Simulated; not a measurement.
Write the native input for the program that does the following.

```yaml
Task: single point
Functional: LDA
Potentials_or_basis: all-electron LAPW, scalar-relativistic
Cutoff: 245 eV (chosen from the basis error)
Basis_error_allowed: 0.002 eV/atom
k_mesh: 8 × 8 × 8
Occupations: gaussian, width 0.02 eV
Spin: no spin polarisation
```

Si2Ru:

```xyz
3
Lattice="0.0000 2.8413 2.8413 2.8413 0.0000 2.8413 2.8413 2.8413 0.0000" Properties=species:S:1:pos:R:3 pbc="T T T"
Ru    0.0000    0.0000    0.0000
Si    4.2619    4.2619    4.2619
Si    1.4206    1.4206    1.4206
```

The cell comes from a database or a generator and needn't be the stable form of this composition.

The input as run:

input.yaml

```yaml
crystal:
  lattice:
    - [0.0, 2.841294, 2.841294]
    - [2.841294, 0.0, 2.841294]
    - [2.841294, 2.841294, 0.0]
  atoms:
    - { symbol: Ru, position: [0.0, 0.0, 0.0] }
    - { symbol: Si, position: [0.75, 0.75, 0.75] }
    - { symbol: Si, position: [0.25, 0.25, 0.25] }
kpoints:
  mp_grid: { grid: [8, 8, 8] }
scf:
  occupations: { method: gaussian, width: 0.02 }
hamiltonian:
  xc: lda
  pseudopotentials: { kind: all_electron, lapw: { basis_error: 0.002 } }
output:
  forces: true
  stress: true
  eigenvalues: true
```

Potentials or basis: all-electron LAPW, scalar-relativistic.

Command:

```sh
$ dft run input.yaml --threads 2 --pin off --max-ram 6144MiB --backend cpu --events-out ev --progress --plain --runs-dir out
```

Results of the run:

```yaml
Pressure: -8.0 GPa
Band_gap_on_the_k_mesh: none (metal or under the smearing width)
```

It took 4.6 s on 2 threads of Arm Neoverse V2, on a shared host, peak memory 0.3 GiB.
